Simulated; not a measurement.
# BaZnF2: one candidate of a structure search, part 2 of 4

Where does this trial cell of BaZnF2 go when cell and atoms are let free?

DFT PBE, scalar-relativistic, plane waves, PAW. Earlier steps stand in the parts before.

**4. Rough relaxation on the coarse mesh**

input.yaml reads:

```yaml
crystal:
  lattice:
    - [3.39149814, 0.0, 0.0]
    - [0.0, 3.39149814, 0.0]
    - [0.0, 0.0, 6.48525372]
  atoms:
    - { symbol: Ba, position: [0.0, 0.0, 0.0] }
    - { symbol: Zn, position: [0.0, 0.0, 0.5] }
    - { symbol: F, position: [0.5, 0.5, 0.22607499] }
    - { symbol: F, position: [0.5, 0.5, 0.77392501] }
basis:
  ecutwfc: 420
kpoints:
  mp_grid: { grid: [6, 6, 4] }
hamiltonian:
  xc: pbe
scf:
  occupations: { method: gaussian, width: 0.1 }
  lower_state_search: "off"
output:
  forces: true
  stress: true
  eigenvalues: true
relax:
  adjacent_minimum: "off"
  f_tol: 0.04
  max_steps: 70
  cell: { stress_tol: 0.4 }
```

On the command line:

```console
> dft run input.yaml --threads 1 --pin off --max-ram 2560MiB --backend cpu --events-out ev --progress --plain --runs-dir out
```

What it wrote:

```text
Warning: RAYON_NUM_THREADS=1 ignored (pool sized by the plan → 1); use --threads N
Engine: dft, aarch64-unknown-linux-gnu
Pseudopotentials: kind: paw
Pseudopotential: Ba, paw, valence charge 10, recommended cutoff 420 eV (normal), Ba.paw
Pseudopotential: Zn, paw, valence charge 12, recommended cutoff 420 eV (normal), Zn.paw
Pseudopotential: F, paw, valence charge 7, recommended cutoff 420 eV (normal), F.paw
Functional definition: PBE
  parameter kappa = 0.804
  parameter beta = 0.06672455060314922
  exchange = pbe_x(kappa = kappa, mu = beta*pi^2/3)
  correlation = pbe_c(beta = beta)
Crystal: 4 atoms, lattice volume = 74.595 Å³
Basis set: ecut = 420 eV, 1457 PW (Γ), exchange–correlation on 48×48×90 points (8 copies of the dense FFT grid, shifted against one another)
Bands: 22, of which v1, the nominal top of the filled ones, is band 18 counted from 1 (17 counted from 0)
Symmetry: 16 space group operations
Space group: P4/mmm (ITA 123), of the structure as read, at distance tolerance 4.2e-5 Å
k-points: 30 of 144
Non-local potential: Ba, projectors of the file, l = 0: 3, l = 1: 2, l = 2: 2, l = 3: 2
Non-local potential: Zn, projectors of the file, l = 0: 2, l = 1: 2, l = 2: 3, l = 3: 1
Non-local potential: F, projectors of the file, l = 0: 2, l = 1: 2, l = 2: 1
PAW form: soft (Blöchl's): semilocal exchange-correlation on the pseudo side does not see the compensation charge
PAW one-centre angular grid: Ba, 194 points (default); XC on 64 Gauss nodes
PAW one-centre angular grid: Zn, 590 points (default); XC on 64 Gauss nodes
PAW one-centre angular grid: F, 110 points (default); XC on 64 Gauss nodes
Initial density: superposition of atomic densities (neutral atoms: chi_scale 0, normalization atom), corrected by the library's trained network
Initial wavefunctions: pseudopotential atomic-orbital guess
Functional: x = pbe(κ = 0.804, μ = 0.2195149727645171), c = pbe(β = 0.06672455060314922)
SCF iter   1: F=—  HF=-10888.338720 eV  |F-HF|=—  |Δ(HF+E_count)|=         —  Δρ=2.89e-3  dr2=3.46e-2  ethr=1.77e-3  ⟨swp⟩=8.6  Hψ=3914  notcnv=0
preconditioner: auto → none  [insulator: Δε(μ)=0.155 eV  Ē_g=12.021 eV  σ=0.100 eV  W_gap=0.67  n_scr=16 (ndim 8)  ℏωp=25.1 eV  f_vac=0.000  D(μ)=0.31/eV (n_scr^D=0)  ε∞_Penn≈5.3]
SCF iter   2: F=—  HF=-10888.334271 eV  |F-HF|=—  |Δ(HF+E_count)|=   4.45e-3  Δρ=2.94e-3  dr2=1.36e-2  ethr=9.60e-5  ⟨swp⟩=2.9  Hψ=1398  notcnv=0
SCF iter   3: F=—  HF=-10888.330932 eV  |F-HF|=—  |Δ(HF+E_count)|=   3.34e-3  Δρ=7.11e-4  dr2=4.04e-4  ethr=3.77e-5  ⟨swp⟩=2.0  Hψ=1066  notcnv=0
SCF iter   4: F=—  HF=-10888.331064 eV  |F-HF|=—  |Δ(HF+E_count)|=   1.32e-4  Δρ=4.29e-4  dr2=7.36e-5  ethr=1.12e-6  ⟨swp⟩=2.0  Hψ=1129  notcnv=0
SCF iter   5: F=—  HF=-10888.331004 eV  |F-HF|=—  |Δ(HF+E_count)|=   5.95e-5  Δρ=1.03e-4  dr2=4.76e-6  ethr=2.05e-7  ⟨swp⟩=2.0  Hψ=1015  notcnv=0
SCF iter   6: F=—  HF=-10888.331011 eV  |F-HF|=—  |Δ(HF+E_count)|=   6.56e-6  Δρ=3.74e-5  dr2=8.41e-7  ethr=1.32e-8  ⟨swp⟩=2.0  Hψ=1091  notcnv=0
SCF iter   7: F=-10888.331011 eV  HF=-10888.331011 eV  |F-HF|=7.08e-9  |Δ(HF+E_count)|=   4.97e-7  Δρ=7.01e-6  dr2=2.43e-8  ethr=2.78e-10  ⟨swp⟩=4.1  Hψ=3213  notcnv=0
the search or the solves at the SCF's close seem to have found levels that the self-consistency loop had missed (the run counts 1). By its estimate they hold under 1e-12 electrons; where the run keeps them, the occupations were computed again with them
SCF 1 converged in 7 iterations: F = -10888.331011 eV  dr2 = 2.43e-8
relax step   1: F+E_penalty+E_count = -10888.33101129 eV  Δ(F+E_penalty+E_count) = +0.000e0 eV  max|allowed force component| = 1.502e0 eV/Å  Δτ_max = 0.0000 Å  P = +2.570 GPa  Ω = 74.595 Å³  (7 SCF iters, dr2 threshold 1.00e-7 eV, accepted)
Crystal: 4 atoms, lattice volume = 76.583 Å³
Basis set: ecut = 420 eV, 1481 PW (Γ), exchange–correlation on 48×48×90 points (8 copies of the dense FFT grid, shifted against one another)
Initial density: handed on by an earlier stage of this run
Initial wavefunctions: those handed on with the density
iter 1 solved again at ethr=1.69e-3 eV; its pass at ethr=3.10e-3 eV (dr2=6.07e-1 eV) is discarded
SCF iter   1: F=—  HF=-10889.007805 eV  |F-HF|=—  |Δ(HF+E_count)|=         —  Δρ=3.15e-2  dr2=6.07e-1  ethr=1.69e-3  ⟨swp⟩=1.0  Hψ=4306  notcnv=0
preconditioner: auto → none  [insulator: Δε(μ)=0.748 eV  Ē_g=12.132 eV  σ=0.100 eV  W_gap=1.00  n_scr=16 (ndim 8)  ℏωp=24.7 eV  f_vac=0.011  D(μ)=0.00/eV (n_scr^D=0)  ε∞_Penn≈5.2]
SCF iter   2: F=—  HF=-10888.751884 eV  |F-HF|=—  |Δ(HF+E_count)|=   2.56e-1  Δρ=9.48e-3  dr2=3.02e-2  ethr=1.69e-3  ⟨swp⟩=3.2  Hψ=1173  notcnv=0
SCF iter   3: F=—  HF=-10888.745426 eV  |F-HF|=—  |Δ(HF+E_count)|=   6.46e-3  Δρ=3.97e-3  dr2=4.45e-3  ethr=8.40e-5  ⟨swp⟩=2.5  Hψ=1479  notcnv=0
SCF iter   4: F=—  HF=-10888.745545 eV  |F-HF|=—  |Δ(HF+E_count)|=   1.19e-4  Δρ=1.91e-3  dr2=1.04e-3  ethr=1.23e-5  ⟨swp⟩=2.0  Hψ=1113  notcnv=0
SCF iter   5: F=—  HF=-10888.745418 eV  |F-HF|=—  |Δ(HF+E_count)|=   1.27e-4  Δρ=7.55e-4  dr2=7.37e-5  ethr=2.89e-6  ⟨swp⟩=2.0  Hψ=1020  notcnv=0
SCF iter   6: F=—  HF=-10888.745402 eV  |F-HF|=—  |Δ(HF+E_count)|=   1.57e-5  Δρ=1.45e-4  dr2=3.57e-6  ethr=2.05e-7  ⟨swp⟩=2.6  Hψ=1212  notcnv=0
SCF iter   7: F=—  HF=-10888.745405 eV  |F-HF|=—  |Δ(HF+E_count)|=   2.35e-6  Δρ=5.70e-5  dr2=1.49e-6  ethr=1.11e-9  ⟨swp⟩=7.1  Hψ=3853  notcnv=0
SCF iter   8: F=-10888.745404 eV  HF=-10888.745404 eV  |F-HF|=1.61e-8  |Δ(HF+E_count)|=   3.85e-7  Δρ=6.99e-6  dr2=3.42e-8  ethr=1.11e-9  ⟨swp⟩=3.1  Hψ=2827  notcnv=0
SCF 2 converged in 8 iterations: F = -10888.745404 eV  dr2 = 3.42e-8
relax step   2: F+E_penalty+E_count = -10888.74540413 eV  Δ(F+E_penalty+E_count) = -4.144e-1 eV  max|allowed force component| = 3.308e-1 eV/Å  Δτ_max = 0.1950 Å  P = +3.950 GPa  Ω = 76.583 Å³  energy of the carried Pulay correction = -4.105e-3 eV  (8 SCF iters, dr2 threshold 4.00e-7 eV, accepted)
Crystal: 4 atoms, lattice volume = 82.956 Å³
Basis set: ecut = 420 eV, 1603 PW (Γ), exchange–correlation on 48×48×90 points (8 copies of the dense FFT grid, shifted against one another)
iter 1 solved again at ethr=6.52e-4 eV; its pass at ethr=3.10e-3 eV (dr2=2.35e-1 eV) is discarded
SCF iter   1: F=—  HF=-10888.999951 eV  |F-HF|=—  |Δ(HF+E_count)|=         —  Δρ=1.68e-2  dr2=2.35e-1  ethr=6.52e-4  ⟨swp⟩=1.0  Hψ=4669  notcnv=0
preconditioner: auto → none  [insulator: Δε(μ)=0.835 eV  Ē_g=12.034 eV  σ=0.100 eV  W_gap=1.00  n_scr=16 (ndim 8)  ℏωp=23.8 eV  f_vac=0.018  D(μ)=0.00/eV (n_scr^D=0)  ε∞_Penn≈4.9]
SCF iter   2: F=—  HF=-10888.910595 eV  |F-HF|=—  |Δ(HF+E_count)|=   8.94e-2  Δρ=8.99e-3  dr2=3.24e-2  ethr=6.52e-4  ⟨swp⟩=3.2  Hψ=1105  notcnv=0
SCF iter   3: F=—  HF=-10888.904059 eV  |F-HF|=—  |Δ(HF+E_count)|=   6.54e-3  Δρ=3.61e-3  dr2=7.93e-3  ethr=9.01e-5  ⟨swp⟩=2.1  Hψ=1473  notcnv=0
SCF iter   4: F=—  HF=-10888.902146 eV  |F-HF|=—  |Δ(HF+E_count)|=   1.91e-3  Δρ=1.17e-3  dr2=3.94e-4  ethr=2.20e-5  ⟨swp⟩=2.0  Hψ=1006  notcnv=0
SCF iter   5: F=—  HF=-10888.902248 eV  |F-HF|=—  |Δ(HF+E_count)|=   1.02e-4  Δρ=3.28e-4  dr2=2.02e-5  ethr=1.09e-6  ⟨swp⟩=2.0  Hψ=1135  notcnv=0
SCF iter   6: F=—  HF=-10888.902263 eV  |F-HF|=—  |Δ(HF+E_count)|=   1.53e-5  Δρ=9.56e-5  dr2=3.46e-6  ethr=5.61e-8  ⟨swp⟩=2.0  Hψ=1088  notcnv=0
SCF iter   7: F=-10888.902262 eV  HF=-10888.902262 eV  |F-HF|=4.54e-8  |Δ(HF+E_count)|=   1.01e-6  Δρ=1.53e-5  dr2=6.97e-8  ethr=1.11e-9  ⟨swp⟩=5.6  Hψ=4014  notcnv=0
SCF 3 converged in 7 iterations: F = -10888.902262 eV  dr2 = 6.97e-8
relax step   3: F+E_penalty+E_count = -10888.90226240 eV  Δ(F+E_penalty+E_count) = -1.569e-1 eV  max|allowed force component| = 5.618e-2 eV/Å  Δτ_max = 0.0918 Å  P = +1.043 GPa  Ω = 82.956 Å³  energy of the carried Pulay correction = -1.657e-2 eV  (7 SCF iters, dr2 threshold 4.00e-7 eV, accepted)
[... from here on, the SCF cycles and remarks between the steps are left out ...]
relax step   4: F+E_penalty+E_count = -10888.94854901 eV  Δ(F+E_penalty+E_count) = -4.629e-2 eV  max|allowed force component| = 9.226e-2 eV/Å  Δτ_max = 0.0628 Å  P = +0.509 GPa  Ω = 85.675 Å³  energy of the carried Pulay correction = -2.158e-2 eV  (7 SCF iters, dr2 threshold 4.00e-7 eV, accepted)
relax step   5: F+E_penalty+E_count = -10888.94765073 eV  Δ(F+E_penalty+E_count) = +8.983e-4 eV  max|allowed force component| = 1.032e-1 eV/Å  Δτ_max = 0.0031 Å  P = -0.369 GPa  Ω = 86.904 Å³  energy of the carried Pulay correction = -2.379e-2 eV  (6 SCF iters, dr2 threshold 4.00e-7 eV, accepted)
relax step   6: F+E_penalty+E_count = -10888.95005832 eV  Δ(F+E_penalty+E_count) = -2.408e-3 eV  max|allowed force component| = 3.600e-3 eV/Å  Δτ_max = 0.0058 Å  P = +0.009 GPa  Ω = 86.510 Å³  energy of the carried Pulay correction = -2.309e-2 eV  (5 SCF iters, dr2 threshold 4.00e-7 eV, accepted)
relax step   7: F+E_penalty+E_count = -10889.03363339 eV  Δ(F+E_penalty+E_count) = -8.358e-2 eV  max|allowed force component| = 1.625e-2 eV/Å  Δτ_max = 0.0000 Å  P = +1.460 GPa  Ω = 86.510 Å³  stress off target by 2.57e0 GPa  SCF on the basis re-selected at this cell (its energy is not comparable with the rows above)  (7 SCF iters)
relax step   8: F+E_penalty+E_count = -10889.06763090 eV  Δ(F+E_penalty+E_count) = -3.400e-2 eV  max|allowed force component| = 2.791e-2 eV/Å  Δτ_max = 0.0486 Å  P = +0.503 GPa  Ω = 91.137 Å³  energy of the carried Pulay correction = -1.080e-2 eV  (7 SCF iters, dr2 threshold 4.00e-7 eV, accepted)
relax step   9: F+E_penalty+E_count = -10889.06349642 eV  Δ(F+E_penalty+E_count) = +4.134e-3 eV  max|allowed force component| = 1.345e-3 eV/Å  Δτ_max = 0.0403 Å  P = -0.116 GPa  Ω = 95.019 Å³  energy of the carried Pulay correction = -2.431e-2 eV  (7 SCF iters, dr2 threshold 4.00e-7 eV, accepted)
relax step  10: F+E_penalty+E_count = -10889.10587285 eV  Δ(F+E_penalty+E_count) = -4.238e-2 eV  max|allowed force component| = 9.596e-3 eV/Å  Δτ_max = 0.0000 Å  P = +0.220 GPa  Ω = 95.019 Å³  stress off target by 7.29e-1 GPa  SCF on the basis re-selected at this cell (its energy is not comparable with the rows above)  (7 SCF iters)
relax step  11: F+E_penalty+E_count = -10889.10922658 eV  Δ(F+E_penalty+E_count) = -3.354e-3 eV  max|allowed force component| = 1.777e-2 eV/Å  Δτ_max = 0.0211 Å  P = +0.170 GPa  Ω = 96.770 Å³  energy of the carried Pulay correction = -3.370e-3 eV  (7 SCF iters, dr2 threshold 4.00e-7 eV, accepted)
relax step  12: F+E_penalty+E_count = -10889.10732376 eV  Δ(F+E_penalty+E_count) = +1.903e-3 eV  max|allowed force component| = 8.051e-3 eV/Å  Δτ_max = 0.0196 Å  P = +0.033 GPa  Ω = 98.712 Å³  energy of the carried Pulay correction = -7.722e-3 eV  (7 SCF iters, dr2 threshold 4.00e-7 eV, accepted)
Basis set: ecut = 420 eV, 1895 PW (Γ), exchange–correlation on 48×48×120 points (8 copies of the dense FFT grid, shifted against one another)
iter 1 solved again at ethr=1.69e-6 eV; its pass at ethr=3.10e-3 eV (dr2=6.10e-4 eV) is discarded
SCF iter   1: F=—  HF=-10889.115466 eV  |F-HF|=—  |Δ(HF+E_count)|=         —  Δρ=5.70e-4  dr2=3.69e-5  ethr=1.69e-6  ⟨swp⟩=2.2  Hψ=5437  notcnv=0
preconditioner: auto → Resta (q_TF=auto, 2.306 Å⁻¹)  ε∞=5.3  [insulator: Δε(μ)=0.147 eV  Ē_g=9.902 eV  σ=0.100 eV  W_gap=0.67  n_scr=18 (ndim 8)  ℏωp=20.5 eV  f_vac=0.096  D(μ)=0.23/eV (n_scr^D=0)  ε∞_Penn≈5.3]
SCF iter   2: F=—  HF=-10889.117802 eV  |F-HF|=—  |Δ(HF+E_count)|=   2.34e-3  Δρ=2.66e-4  dr2=1.16e-5  ethr=1.03e-7  ⟨swp⟩=2.0  Hψ=1170  notcnv=0
SCF iter   3: F=—  HF=-10889.118462 eV  |F-HF|=—  |Δ(HF+E_count)|=   6.60e-4  Δρ=1.23e-4  dr2=1.47e-6  ethr=3.21e-8  ⟨swp⟩=2.0  Hψ=870  notcnv=0
SCF iter   4: F=—  HF=-10889.118621 eV  |F-HF|=—  |Δ(HF+E_count)|=   1.59e-4  Δρ=7.97e-6  dr2=3.52e-8  ethr=4.07e-9  ⟨swp⟩=2.0  Hψ=1170  notcnv=0
SCF iter   5: F=—  HF=-10889.118621 eV  |F-HF|=—  |Δ(HF+E_count)|=   1.44e-8  Δρ=3.57e-6  dr2=6.56e-9  ethr=9.79e-11  ⟨swp⟩=2.0  Hψ=1032  notcnv=0
SCF iter   6: F=-10889.118621 eV  HF=-10889.118621 eV  |F-HF|=3.06e-10  |Δ(HF+E_count)|=   3.94e-8  Δρ=1.35e-6  dr2=1.55e-9  ethr=7.11e-12  ⟨swp⟩=5.5  Hψ=2839  notcnv=0
SCF 13 converged in 6 iterations: F = -10889.118621 eV  dr2 = 1.55e-9
relax step  13: F+E_penalty+E_count = -10889.11862091 eV  Δ(F+E_penalty+E_count) = -1.130e-2 eV  max|allowed force component| = 8.970e-3 eV/Å  Δτ_max = 0.0000 Å  P = +0.126 GPa  Ω = 98.712 Å³  stress off target by 3.41e-1 GPa  SCF on the basis re-selected at this cell (its energy is not comparable with the rows above)  (6 SCF iters)
basis re-selected at this cell: Δ(F+E_penalty+E_count) = -1.130e-2 eV, ΔP = +0.093 GPa vs the last step (what re-selecting the basis moved, of the pressure what is left beyond the Pulay correction that the steps carried, after the strain that the cell walked since its last selection, with what the two solves' SCF thresholds leave and, on support functions, any second-order correction that the steps lacked; it is no measure of the basis error at this ecutwfc). The dense FFT grid was sized anew with the basis: this SCF ran on 24×24×60 points, the steps before it on 24×24×54, so part of this shift can come from that change (see relax.cell in the input reference). This SCF's stress stands 3.41e-1 GPa from its target on what of the cell is left free (relax.cell.stress_tol is 4.00e-1 GPa) and its largest allowed force component is 8.97e-3 eV/Å (relax.f_tol is 4.00e-2 eV/Å): within both
SCF converged after 6 iterations
Free energy (F): -10889.118621 eV
Harris-Foulkes:  -10889.118621 eV  (|F-HF|=3.06e-10)
Internal energy: -10889.117502 eV  (E = F + TS)
E sigma→0 (E₀):  -10889.118061 eV
Entropy (-TS):   -0.001119 eV (-0.280 meV/atom)
Fermi energy:    5.725925 eV
--- Per-component energies (eV) ---
  E_band       = -163.726786
  E_kinetic    = 711.431942
  E_local      = -3784.850081  (includes V_loc(G=0)·N_el)
  E_nonlocal   = 815.941498
  E_hartree    = 1523.236367
  E_xc         = -464.849261
  E_vxc        = -391.487998  (∫ρ·V_xc dr)
  E_paw        = -7452.347822  (= ΣΔE_a)
  E_vpaw       = -561.240834  (= ΣTr[D̂ρ^β])
  E_aug_tail   = 0.003787  (compensation charges beyond the density's cutoff)
  E_ewald      = -2237.683933
  E_smearing   = -0.001119  (= −TS)
  E_closure    = -0.000000  (closes the sum)
  Σ components = -10889.118621   (vs F -10889.118621, Δ=0.00e0)
--- Forces (eV/Å), atoms counted from 1 ---
  atom   1  Ba     0.00000000    -0.00000000     0.00000000
  atom   2  Zn     0.00000000     0.00000000     0.00000000
  atom   3  F     -0.00000000     0.00000000     0.00897024
  atom   4  F      0.00000000     0.00000000    -0.00897024
  max |Σ_I F_I| component: 1.08e-19 eV/Å
--- Stress (GPa, compression-positive) ---
        0.018603       0.000000      -0.000000
        0.000000       0.018603      -0.000000
       -0.000000      -0.000000       0.340629
  P = ⅓ Tr σ = 0.1259 GPa (1.259 kbar)
--- Band table (eV; the first three rows and the last of 30) ---
  k-point 0: bands = ["-23.3076", "-18.0015", "-17.9509", "-8.0338", "-7.5626", "-7.5626", "-0.9261", "-0.9027", "-0.7819", "-0.7819", "-0.7225", "-0.5408", "0.4736", "0.4736", "0.7102", "0.7102", "1.2641", "1.7240", "5.8232", "7.2260", "8.6668", "9.1998"]
  k-point 1: bands = ["-23.3076", "-18.0015", "-17.9509", "-8.0341", "-7.5626", "-7.5626", "-0.9261", "-0.9013", "-0.7816", "-0.7816", "-0.7225", "-0.4965", "0.4725", "0.4725", "0.7109", "0.7109", "1.0018", "1.9960", "5.8232", "6.7003", "8.8754", "9.9846"]
  k-point 2: bands = ["-23.3076", "-18.0014", "-17.9510", "-8.0344", "-7.5626", "-7.5626", "-0.9261", "-0.9000", "-0.7814", "-0.7814", "-0.7225", "-0.4462", "0.4712", "0.4712", "0.7115", "0.7115", "0.8241", "2.1819", "5.8233", "6.3495", "8.9052", "11.4557"]
  k-point 29: bands = ["-22.7261", "-18.1725", "-17.8150", "-9.1825", "-9.1825", "-7.8190", "-0.8775", "-0.8501", "-0.8501", "-0.7954", "-0.6630", "-0.4274", "-0.2860", "-0.2860", "0.7154", "0.7154", "1.4541", "5.6758", "8.0472", "8.0472", "8.7501", "9.6559"]
--- Relaxed structure (10 steps of the walk, 10 accepted, 3 SCFs on fresh bases) ---
  F+E_penalty+E_count = -10889.11862091 eV   max|allowed force component| = 8.970e-3 eV/Å   (the final SCF, on the basis selected at the relaxed cell)
  cell:  # Å, volume = 98.7116 Å³
    - [3.469783299193849, -8.825041693700435e-34, -2.8366884732065824e-34]
    - [-6.497558170087133e-34, 3.469783299193849, 2.5699297239896867e-34]
    - [-2.3226770486956546e-33, 4.914243091002459e-34, 8.199049872183048]
  atoms:
    - { symbol: Ba, position: [3.473979412250488e-33, -2.900351502973521e-34, 1.73866791966456e-18] }
    - { symbol: Zn, position: [1.227333881746206e-33, -3.035664269077831e-34, 0.5] }
    - { symbol: F, position: [0.5, 0.5, 0.15175907549849724] }
    - { symbol: F, position: [0.5, 0.5, 0.8482409245015028] }
```

It took 52 s on 1 thread of Arm Neoverse V1, shared host; peak memory 0.39 GiB.

The steps of the relaxation:

| step | energy from step 1 (eV/cell) | largest force component (eV/Å) | pressure (GPa) | volume (Å³) |
| --- | --- | --- | --- | --- |
| 1 | 0.0000 | 1.5021 | 2.57 | 74.60 |
| 2 | -0.4144 | 0.3308 | 3.95 | 76.58 |
| 3 | -0.5713 | 0.0562 | 1.04 | 82.96 |
| 4 | -0.6175 | 0.0923 | 0.51 | 85.68 |
| 5 | -0.6166 | 0.1032 | -0.37 | 86.90 |
| 6 | -0.6190 | 0.0036 | 0.01 | 86.51 |
| 7 | -0.7026 | 0.0163 | 1.46 | 86.51 |
| 8 | -0.7366 | 0.0279 | 0.50 | 91.14 |
| 9 | -0.7325 | 0.0013 | -0.12 | 95.02 |
| 10 | -0.7749 | 0.0096 | 0.22 | 95.02 |
| 11 | -0.7782 | 0.0178 | 0.17 | 96.77 |
| 12 | -0.7763 | 0.0081 | 0.03 | 98.71 |
| 13 | -0.7876 | 0.0090 | 0.13 | 98.71 |

Step 1 is the start. Steps 7, 10, 13 each repeat the geometry before them on a plane-wave basis chosen anew, so the energy can jump there without any move. The walk judges its steps with a correction for the finite basis (Pulay term) that this column leaves out, so accepted steps can climb here and lower ones be refused.

|  | before | after | change |
| --- | --- | --- | --- |
| a (Å) | 3.391 | 3.470 | +2.3 % |
| b (Å) | 3.391 | 3.470 | +2.3 % |
| c (Å) | 6.485 | 8.199 | +26.4 % |
| volume (Å³/atom) | 18.65 | 24.68 | +32.3 % |
| shortest distance (Å) | 2.811 | 2.489 | -11.5 % |
| space group (0.01 Å) | P4/mmm | P4/mmm | same |

The run keeps the 16 symmetry operations of the start, so it could not have lowered the symmetry.

(Part 2 of 4 ends here.)
